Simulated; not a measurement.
# ClGeH₆NSi: one molecule under many settings

How do the results and run time of ClGeH₆NSi respond when the settings are drawn wide?

Method: the settings change from run to run; program: unnamed code, Gaussian basis.

## Step 1: The relaxed structure

The geometry comes from an earlier relaxation with PBE0-D4 in a triple-zeta def2 set; it is a stationary point, not always the lowest conformer.

SMILES `Cl[SiH2][NH][GeH3]`, 10 atoms, charge 0, spin multiplicity 1.

Atoms are counted from 1 here; the program's logs count them from 0.

Bond lengths: Cl1–Si2 2.071 Å, Si2–N3 1.700 Å, Si2–H5 1.479 Å, Si2–H6 1.480 Å, N3–Ge4 1.848 Å, N3–H7 1.010 Å, Ge4–H8 1.533 Å, Ge4–H9 1.539 Å, Ge4–H10 1.537 Å. Angles: Cl1–Si2–N3 113.9°, Cl1–Si2–H5 105.6°, Cl1–Si2–H6 105.8°, N3–Si2–H5 108.8°, N3–Si2–H6 109.8°, H5–Si2–H6 112.9°, Si2–N3–Ge4 126.1°, Si2–N3–H7 116.5°, Ge4–N3–H7 114.5°, N3–Ge4–H8 105.9°, N3–Ge4–H9 110.9°, N3–Ge4–H10 108.4°, H8–Ge4–H9 110.7°, H8–Ge4–H10 111.4°, H9–Ge4–H10 109.5°.

Coordinates:

```xyz
10
charge 0, multiplicity 1
Cl    0.4400    1.0998   -2.6062
Si   -0.4254    1.2857   -0.7340
N    -0.6775   -0.1975    0.0584
Ge    0.6098   -1.2069    0.9177
H     0.5198    2.0967    0.0634
H    -1.7230    1.9625   -0.9545
H    -1.5104   -0.7093   -0.1958
H     1.7567   -0.2404    1.2355
H     1.0988   -2.3549    0.0173
H    -0.0057   -1.7867    2.2012
```

## Step 2: RPA/def2-SVPD

Set apart from the defaults: unrestricted orbitals.

in.yaml reads:

```yaml
crystal:
  periodic: [false, false, false]
  atoms:
    - {symbol: Cl, position_ang: [0.439985, 1.099763, -2.606168]}
    - {symbol: Si, position_ang: [-0.425387, 1.285661, -0.734004]}
    - {symbol: N, position_ang: [-0.677500, -0.197536, 0.058389]}
    - {symbol: Ge, position_ang: [0.609836, -1.206878, 0.917668]}
    - {symbol: H, position_ang: [0.519788, 2.096679, 0.063392]}
    - {symbol: H, position_ang: [-1.722978, 1.962491, -0.954490]}
    - {symbol: H, position_ang: [-1.510427, -0.709319, -0.195837]}
    - {symbol: H, position_ang: [1.756746, -0.240381, 1.235472]}
    - {symbol: H, position_ang: [1.098845, -2.354899, 0.017279]}
    - {symbol: H, position_ang: [-0.005708, -1.786680, 2.201198]}
basis:
  gaussian: {orbitals: def2-SVPD}
magnetization: {spin_polarized: true, initial_magnetization: 0}
hamiltonian: {xc: {name: HF}}
correlation: {method: rpa}
```

Command:

```console
dft run in.yaml --threads 4 --pin off --events-out ev --progress --plain --max-ram 10444MiB
```

Standard output:

```text
Functional definition: HF
  name "HF"
  cite "Fock, Z. Phys. 61, 126 (1930) doi:10.1007/BF01340294"
  parent pbe
  exchange = exact_x
  correlation = 0
1512 factors; integrals over basis functions are off by at most 1.1e-3 eV
mean field evaluation 1: about -78401.6399 eV, gradient 2.2e1 eV
mean field evaluation 2: about -78401.6548 eV, gradient 2.2e1 eV
mean field evaluation 4: about -78404.1295 eV, gradient 2.3e0 eV
mean field evaluation 8: about -78404.1668 eV, gradient 9.4e-2 eV
mean field -78404.16691263 eV, -2881.2999897862 hartree, gradient 4.7e-6 eV, S^2 0.000000; 0 other end points of the search recorded, 0 dependent functions left out
20 core orbitals not correlated: weight in the atoms' cores, before any rotation towards them, 1.000 or more for the frozen orbitals, at most 0.000 for the correlated occupied ones
reference -78404.16691263 eV, -2881.2999897862 hartree; 18, 18 occupied and 119, 119 virtual orbitals, 1512 factors
Total energy: -78425.12238393 eV, -2882.0700891524 hartree
```

Wall time 4.5 s (4 threads of Arm Neoverse V1, shared host); peak memory 0.57 GiB.

⟨S²⟩ 0.000.

## Step 3: r2SCAN/6-31G*

Set apart from the defaults: atoms shaken by 0.15 Å, D3(BJ) dispersion.

in.yaml reads:

```yaml
crystal:
  periodic: [false, false, false]
  atoms:
    - {symbol: Cl, position_ang: [0.242077, 1.047188, -2.342700]}
    - {symbol: Si, position_ang: [-0.332088, 1.214979, -0.541734]}
    - {symbol: N, position_ang: [-0.904178, 0.129703, 0.029663]}
    - {symbol: Ge, position_ang: [0.472976, -1.335391, 1.165650]}
    - {symbol: H, position_ang: [0.685640, 2.273496, -0.132569]}
    - {symbol: H, position_ang: [-1.892057, 2.019075, -0.730373]}
    - {symbol: H, position_ang: [-1.444738, -0.856207, -0.451486]}
    - {symbol: H, position_ang: [1.685290, -0.334676, 1.407259]}
    - {symbol: H, position_ang: [1.283619, -2.049297, -0.077302]}
    - {symbol: H, position_ang: [-0.174460, -1.651734, 2.250076]}
basis:
  gaussian: {orbitals: "6-31G*"}
hamiltonian: {xc: {name: r2SCAN}, dispersion: d3bj}
output: {forces: true}
```

Launched as before.

Standard output:

```text
Warning: the engine holds no damping parameters fitted to this dispersion correction and functional, so the run takes those fitted to r2scan beside the three-body term, which d3bj leaves out (hamiltonian.dispersion, under Limitations)
Functional definition: r2SCAN
  name "r2SCAN"
  cite "Furness, Kaplan, Ning, Perdew & Sun, J. Phys. Chem. Lett. 11, 8208 (2020) doi:10.1021/acs.jpclett.0c02405"
  cite "Furness, Kaplan, Ning, Perdew & Sun, J. Phys. Chem. Lett. 11, 9248 (2020) doi:10.1021/acs.jpclett.0c03077"
  parent r2scan
  parameter k0 = 0.174
  parameter k1 = 0.065
  parameter a1 = 4.9479
  exchange = r2scan_x(k0 = k0, k1 = k1, a1 = a1)
  correlation = r2scan_c
1244 factors; their error is unknown
mean field evaluation 1: about -78476.5764 eV, gradient 7.5e1 eV
mean field evaluation 2: about -78360.8100 eV, gradient 1.6e2 eV
mean field evaluation 4: about -78488.5464 eV, gradient 9.4e0 eV
mean field evaluation 8: about -78488.7896 eV, gradient 8.5e-2 eV
mean field evaluation 16: about -78488.7355 eV, gradient 1.3e-4 eV
mean field -78488.73545573 eV, -2884.4078264225 hartree, gradient 1.9e-5 eV, S^2 0.000000; 0 other end points of the search recorded, 0 dependent functions left out
the calculation of the forces begins
reference -78488.73546890 eV, -2884.4078269063 hartree; 38, 38 occupied and 62, 62 virtual orbitals, 1244 factors
Total energy: -78488.80958602 eV, -2884.4105506604 hartree
Atom 0 at     0.242077     1.047188    -2.342700 Å, force     1.939281    -0.634722    -5.200192 eV/Å
Atom 1 at    -0.332088     1.214979    -0.541734 Å, force     5.843816    22.986877    -8.030542 eV/Å
Atom 2 at    -0.904178     0.129703     0.029663 Å, force   -10.227561   -27.479413    11.496996 eV/Å
Atom 3 at     0.472976    -1.335391     1.165650 Å, force     4.374916     4.369371    -7.925094 eV/Å
Atom 4 at     0.685640     2.273496    -0.132569 Å, force    -0.400519    -0.815734     0.917333 eV/Å
Atom 5 at    -1.892057     2.019075    -0.730373 Å, force     2.022855    -0.207072     0.055373 eV/Å
Atom 6 at    -1.444738    -0.856207    -0.451486 Å, force     1.722784     4.531537     1.804734 eV/Å
Atom 7 at     1.685290    -0.334676     1.407259 Å, force    -0.721827    -0.327885     0.397871 eV/Å
Atom 8 at     1.283619    -2.049297    -0.077302 Å, force    -1.289225    -0.236483     1.305180 eV/Å
Atom 9 at    -0.174460    -1.651734     2.250076 Å, force    -3.264520    -2.186477     5.178341 eV/Å
Dipole moment:     0.221453    -1.066661     0.699550 e Å
```

It took 2.4 s on 4 threads of Arm Neoverse V1, shared host.

Largest force 31.494 eV/Å, dipole 6.22 D.

## Step 4: r2SCAN0/pcseg-2

This run has unrestricted orbitals, atoms shaken by 0.03 Å, density fitting with cc-pVTZ-jkfit, a point charge of 1.00 e beside it.

in.yaml reads:

```yaml
crystal:
  periodic: [false, false, false]
  atoms:
    - {symbol: Cl, position_ang: [0.413353, 1.111446, -2.638528]}
    - {symbol: Si, position_ang: [-0.384454, 1.255490, -0.682703]}
    - {symbol: N, position_ang: [-0.696381, -0.248148, 0.144181]}
    - {symbol: Ge, position_ang: [0.596243, -1.214528, 0.928321]}
    - {symbol: H, position_ang: [0.505623, 2.103076, 0.062683]}
    - {symbol: H, position_ang: [-1.726828, 1.983454, -0.913532]}
    - {symbol: H, position_ang: [-1.554632, -0.715087, -0.162683]}
    - {symbol: H, position_ang: [1.711941, -0.224735, 1.206126]}
    - {symbol: H, position_ang: [1.101320, -2.363765, -0.010501]}
    - {symbol: H, position_ang: [-0.008691, -1.772249, 2.186420]}
basis:
  gaussian: {orbitals: pcseg-2, fitting: {mean_field: cc-pVTZ-jkfit}, point_charges: [{charge: 1.00, position_ang: [5.441, 0.999, 0.848]}]}
magnetization: {spin_polarized: true, initial_magnetization: 0}
hamiltonian: {xc: {name: r2SCAN0}}
```

Same command.

Standard output:

```text
Functional definition: r2SCAN0
  name "r2SCAN0"
  cite "Bursch, Neugebauer, Ehlert & Grimme, J. Chem. Phys. 156, 134105 (2022) doi:10.1063/5.0086040"
  cite "Furness, Kaplan, Ning, Perdew & Sun, J. Phys. Chem. Lett. 11, 8208 (2020) doi:10.1021/acs.jpclett.0c02405"
  cite "Furness, Kaplan, Ning, Perdew & Sun, J. Phys. Chem. Lett. 11, 9248 (2020) doi:10.1021/acs.jpclett.0c03077"
  parent r2scan
  parameter a = 0.25
  parameter k0 = 0.174
  parameter k1 = 0.065
  parameter a1 = 4.9479
  exchange = (1 - a)*r2scan_x(k0 = k0, k1 = k1, a1 = a1) + a*exact_x
  correlation = r2scan_c
708 factors; integrals over basis functions are off by at most 9.4e-1 eV
mean field evaluation 1: about -78501.3997 eV, gradient 4.0e1 eV
mean field evaluation 2: about -78491.4303 eV, gradient 5.8e1 eV
mean field evaluation 4: about -78507.2654 eV, gradient 2.0e0 eV
mean field evaluation 8: about -78507.2803 eV, gradient 1.0e-1 eV
mean field evaluation 16: about -78507.2803 eV, gradient 2.0e-5 eV
mean field -78507.28033492 eV, -2885.0893381626 hartree, gradient 2.0e-5 eV, S^2 0.000000; 0 other end points of the search recorded, 0 dependent functions left out
reference -78507.28035248 eV, -2885.0893388076 hartree; 38, 38 occupied and 187, 187 virtual orbitals, 708 factors
Total energy: -78507.28035248 eV, -2885.0893388076 hartree
```

Run time: 8.5 s. Hardware: 4 threads of Arm Neoverse V1, shared host; peak memory 0.68 GiB.

⟨S²⟩ 0.000.

## Step 5: wPBEh/def2-SVP

This run has atoms shaken by 0.15 Å, finite nuclei.

in.yaml reads:

```yaml
crystal:
  periodic: [false, false, false]
  atoms:
    - {symbol: Cl, position_ang: [0.353973, 1.151274, -2.645054]}
    - {symbol: Si, position_ang: [-0.459692, 1.476188, -0.684217]}
    - {symbol: N, position_ang: [-0.440190, 0.036281, -0.036202]}
    - {symbol: Ge, position_ang: [0.755724, -1.529457, 0.921620]}
    - {symbol: H, position_ang: [0.668083, 2.166366, 0.018047]}
    - {symbol: H, position_ang: [-1.629209, 2.082523, -0.854393]}
    - {symbol: H, position_ang: [-1.559424, -0.686767, -0.424391]}
    - {symbol: H, position_ang: [1.873744, -0.305316, 1.361724]}
    - {symbol: H, position_ang: [1.200233, -2.136801, 0.178905]}
    - {symbol: H, position_ang: [-0.214867, -1.697951, 2.295069]}
basis:
  gaussian: {orbitals: def2-SVP, nuclear_model: gaussian}
hamiltonian: {xc: {name: wPBEh}}
```

Launched as before.

Standard output:

```text
Functional definition: wPBEh
  name "wPBEh"
  cite "Heyd, Scuseria & Ernzerhof, J. Chem. Phys. 118, 8207 (2003) doi:10.1063/1.1564060"
  cite "Krukau, Vydrov, Izmaylov & Scuseria, J. Chem. Phys. 125, 224106 (2006) doi:10.1063/1.2404663"
  cite "Heyd & Scuseria, J. Chem. Phys. 120, 7274 (2004) doi:10.1063/1.1668634"
  cite "Ernzerhof & Perdew, J. Chem. Phys. 109, 3313 (1998) doi:10.1063/1.476928"
  cite "Perdew, Burke & Ernzerhof, Phys. Rev. Lett. 77, 3865 (1996) doi:10.1103/PhysRevLett.77.3865"
  parent pbe
  parameter a = 0.25
  parameter omega = 0.11/bohr
  exchange = wpbe_x - a*pbe_x_sr(omega) + a*exact_x_sr(omega)
  correlation = pbe_c
1093 factors; integrals over basis functions are off by at most 1.1e-3 eV
94 factors; integrals over basis functions are off by at most 5.1e-7 eV
mean field evaluation 1: about -78462.0549 eV, gradient 5.9e1 eV
mean field evaluation 2: about -78381.8242 eV, gradient 1.4e2 eV
mean field evaluation 4: about -78469.3204 eV, gradient 1.0e1 eV
mean field evaluation 8: about -78469.6142 eV, gradient 7.6e-1 eV
mean field evaluation 16: about -78469.6159 eV, gradient 1.3e-4 eV
mean field -78469.61585019 eV, -2883.7051938784 hartree, gradient 2.4e-5 eV, S^2 0.000000; 0 other end points of the search recorded, 0 dependent functions left out
reference -78469.61588881 eV, -2883.7051952977 hartree; 38, 38 occupied and 74, 74 virtual orbitals, 1093 factors
Total energy: -78469.61588881 eV, -2883.7051952977 hartree
```

Wall time 1.6 s (4 threads of Arm Neoverse V1, shared host); peak memory 0.26 GiB.

## Step 6: B97M-V/x2c-TZVPPall

Options: unrestricted orbitals, the search for lower states set to light.

in.yaml reads:

```yaml
crystal:
  periodic: [false, false, false]
  atoms:
    - {symbol: Cl, position_ang: [0.439985, 1.099763, -2.606168]}
    - {symbol: Si, position_ang: [-0.425387, 1.285661, -0.734004]}
    - {symbol: N, position_ang: [-0.677500, -0.197536, 0.058389]}
    - {symbol: Ge, position_ang: [0.609836, -1.206878, 0.917668]}
    - {symbol: H, position_ang: [0.519788, 2.096679, 0.063392]}
    - {symbol: H, position_ang: [-1.722978, 1.962491, -0.954490]}
    - {symbol: H, position_ang: [-1.510427, -0.709319, -0.195837]}
    - {symbol: H, position_ang: [1.756746, -0.240381, 1.235472]}
    - {symbol: H, position_ang: [1.098845, -2.354899, 0.017279]}
    - {symbol: H, position_ang: [-0.005708, -1.786680, 2.201198]}
basis:
  gaussian: {orbitals: x2c-TZVPPall}
magnetization: {spin_polarized: true, initial_magnetization: 0}
hamiltonian: {xc: {name: B97M-V}}
scf: {lower_state_search: light}
```

Launched as before.

Standard output:

```text
Functional definition: B97M-V
  name "B97M-V"
  cite "Mardirossian & Head-Gordon, J. Chem. Phys. 142, 074111 (2015) doi:10.1063/1.4907719"
  cite "Becke, J. Chem. Phys. 107, 8554 (1997) doi:10.1063/1.475007"
  cite "Vydrov & Van Voorhis, J. Chem. Phys. 133, 244103 (2010) doi:10.1063/1.3521275"
  # Of w^i u^j: cxij and so on, Table III.
  parameter cx00 = 1.000
  parameter cx01 = 1.308
  parameter cx02 = 1.901
  parameter cx10 = 0.416
  parameter cx11 = 3.070
  parameter css00 = 1.000
  parameter css02 = -1.855
  parameter css10 = -5.668
  parameter css32 = -20.497
  parameter css42 = -20.364
  parameter cos00 = 1.000
  parameter cos01 = 1.573
  parameter cos03 = -6.298
  parameter cos10 = 2.535
  parameter cos32 = -6.427
  parameter b = 6.0
  parameter c = 0.01
  gx(w, u) = cx00 + cx01*u + cx02*u^2 + (cx10 + cx11*u)*w
  gss(w, u) = css00 + css02*u^2 + css10*w + (css32*w^3 + css42*w^4)*u^2
  gos(w, u) = cos00 + cos01*u + cos03*u^3 + cos10*w + cos32*w^3*u^2
  exchange = spin_sum(e_x_unif_s*gx(b97_w, b97_u_x))
  correlation = spin_sum(e_c_pw_mod_same_spin*gss(b97_w, b97_u_same))
      + integral(e_c_pw_mod_opposite_spin*gos(b97_w_opposite, b97_u_opposite)) + vv10(b, c)
1488 factors; their error is unknown
mean field evaluation 1: about -79132.2204 eV, gradient 4.6e1 eV
mean field evaluation 2: about -79104.3187 eV, gradient 8.2e1 eV
mean field evaluation 4: about -79140.0933 eV, gradient 5.3e0 eV
mean field evaluation 8: about -79140.1838 eV, gradient 8.1e-2 eV
mean field evaluation 16: about -79140.1633 eV, gradient 1.2e-4 eV
mean field -79140.16326862 eV, -2908.3473569923 hartree, gradient 8.1e-6 eV, S^2 0.000000; 0 other end points of the search recorded, 0 dependent functions left out
reference -79140.16333449 eV, -2908.3473594131 hartree; 38, 38 occupied and 209, 209 virtual orbitals, 1488 factors
Total energy: -79140.16333449 eV, -2908.3473594131 hartree
Relativity: scalar
```

Run time: 16 s. Hardware: 4 threads of Arm Neoverse V1, shared host; peak memory 0.61 GiB.

⟨S²⟩ 0.000.

[end of part 1 of 2]
